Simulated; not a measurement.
Program: an electronic-structure code.

Input:

```yaml
crystal:
  lattice:
    - [5.514019, 0.0, 0.0]
    - [0.0, 7.798, 0.0]
    - [0.0, 0.0, 17.135514]
  atoms:
    - { symbol: Sr, position: [0.5, 0.25, 0.0583583] }
    - { symbol: Ti, position: [0.0, 0.0, 0.0583583] }
    - { symbol: O, position: [0.30206169, 0.00069127, 0.09000212] }
    - { symbol: O, position: [0.75307901, -0.00322055, 0.11935651] }
    - { symbol: O, position: [0.0, 0.25, 0.0583583] }
    - { symbol: Sr, position: [-0.11431501, 0.24563708, 0.27129589] }
    - { symbol: Ti, position: [0.43494159, 0.00064479, 0.21486091] }
    - { symbol: O, position: [0.64298442, -0.008633, 0.29059301] }
    - { symbol: O, position: [0.14335465, 0.00147762, 0.25297098] }
    - { symbol: O, position: [0.48390433, 0.25095508, 0.19128022] }
    - { symbol: Sr, position: [0.5, 0.75, 0.0583583] }
    - { symbol: Ti, position: [0.0, 0.5, 0.0583583] }
    - { symbol: O, position: [0.30108667, 0.49927079, 0.09074875] }
    - { symbol: O, position: [0.75580471, 0.5032657, 0.12028244] }
    - { symbol: O, position: [0.0, 0.75, 0.0583583] }
    - { symbol: Sr, position: [-0.10782248, 0.75121978, 0.24790341] }
    - { symbol: Ti, position: [0.43484507, 0.49909308, 0.2161569] }
    - { symbol: O, position: [0.63951915, 0.50970076, 0.29345031] }
    - { symbol: O, position: [0.1441543, 0.49851613, 0.25480606] }
    - { symbol: O, position: [0.46695794, 0.74901081, 0.18881451] }
    - { symbol: "N", position: [-0.02444417, 0.40005709, 0.40402084] }
    - { symbol: H, position: [-0.17432107, 0.47067975, 0.38630515] }
    - { symbol: H, position: [-0.01191704, 0.39538656, 0.46328056] }
    - { symbol: H, position: [0.1255108, 0.45914401, 0.38037815] }
basis:
  ecutwfc: 420.0
kpoints:
  mp_grid: { grid: [2, 2, 1] }
hamiltonian:
  xc: lda
  pseudopotentials: { kind: paw, paw: { folder: soft_1 } }
scf:
  occupations: { method: gaussian, width: 0.05 }
  lower_state_search: "off"
  max_iter: 3
neb:
  images: 7
  f_tol: 0.03
  initial_path: idpp
  max_iterations: 8
  optimiser: fire
  constraints: [{ sites: [0, 1, 4, 10, 11, 14] }]
  final_atoms:
    - { symbol: Sr, position: [0.49999997, 0.25, 0.05835833] }
    - { symbol: Ti, position: [0.0, 0.0, 0.05835833] }
    - { symbol: O, position: [0.3014896, 0.00058281, 0.09056315] }
    - { symbol: O, position: [0.75557417, -0.00285648, 0.12018646] }
    - { symbol: O, position: [0.0, 0.25, 0.05835833] }
    - { symbol: Sr, position: [-0.10960516, 0.25368742, 0.26831372] }
    - { symbol: Ti, position: [0.43400417, 0.0006718, 0.21587252] }
    - { symbol: O, position: [0.6403851, -0.01025306, 0.29292158] }
    - { symbol: O, position: [0.14373888, 0.00189687, 0.25423474] }
    - { symbol: O, position: [0.48236745, 0.24913431, 0.19116946] }
    - { symbol: Sr, position: [0.49999997, 0.75, 0.05835833] }
    - { symbol: Ti, position: [0.0, 0.5, 0.05835833] }
    - { symbol: O, position: [0.30176377, 0.49935868, 0.09021412] }
    - { symbol: O, position: [0.75416595, 0.50264632, 0.11974905] }
    - { symbol: O, position: [0.0, 0.75, 0.05835833] }
    - { symbol: Sr, position: [-0.10686335, 0.7494825, 0.24913395] }
    - { symbol: Ti, position: [0.43634332, 0.49958391, 0.21516319] }
    - { symbol: O, position: [0.64510882, 0.5075751, 0.29058546] }
    - { symbol: O, position: [0.1459566, 0.49977732, 0.25414723] }
    - { symbol: O, position: [0.4685002, 0.75067769, 0.18879311] }
    - { symbol: "N", position: [-0.14921176, 0.15518537, 0.41416943] }
    - { symbol: H, position: [-0.25746233, 0.06606376, 0.38432276] }
    - { symbol: H, position: [-0.01049917, 0.09275994, 0.44150706] }
    - { symbol: H, position: [-0.25048268, 0.21971304, 0.45439128] }
  order_check: false
```

Run as:

```bash
$ dft run input.yaml --threads 2 --pin off --max-ram 5120MiB --backend cpu --events-out ev --progress --plain --runs-dir out
```

Q: What does the program answer?

A: The run did not converge.

```
[...]
Error: did not converge after 3 iterations: dr2 = 4.36e1 (threshold 1.00e-7), under the density mixer `msr1`, which `scf.mixing.algorithm: auto` chose by the deck's other keys (type `scf.mixing.algorithm: msr1` to keep it); raise `scf.max_iter`, which need not help a stalled SCF, or adjust the mixing (`scf.mixing`) or, under a smearing, its width (`scf.occupations.width`, in either direction: another width is another result) — the other mixer that `auto` picks from is left to try …
```

Time and hardware: the run behind this (24 atoms in its input, 3 SCF iterations) lasted 8.7 s of wall time on 2 threads of Arm Neoverse V2, with a peak memory of 1.1 GiB. The host was shared, so the time is rough. The program was a development build.
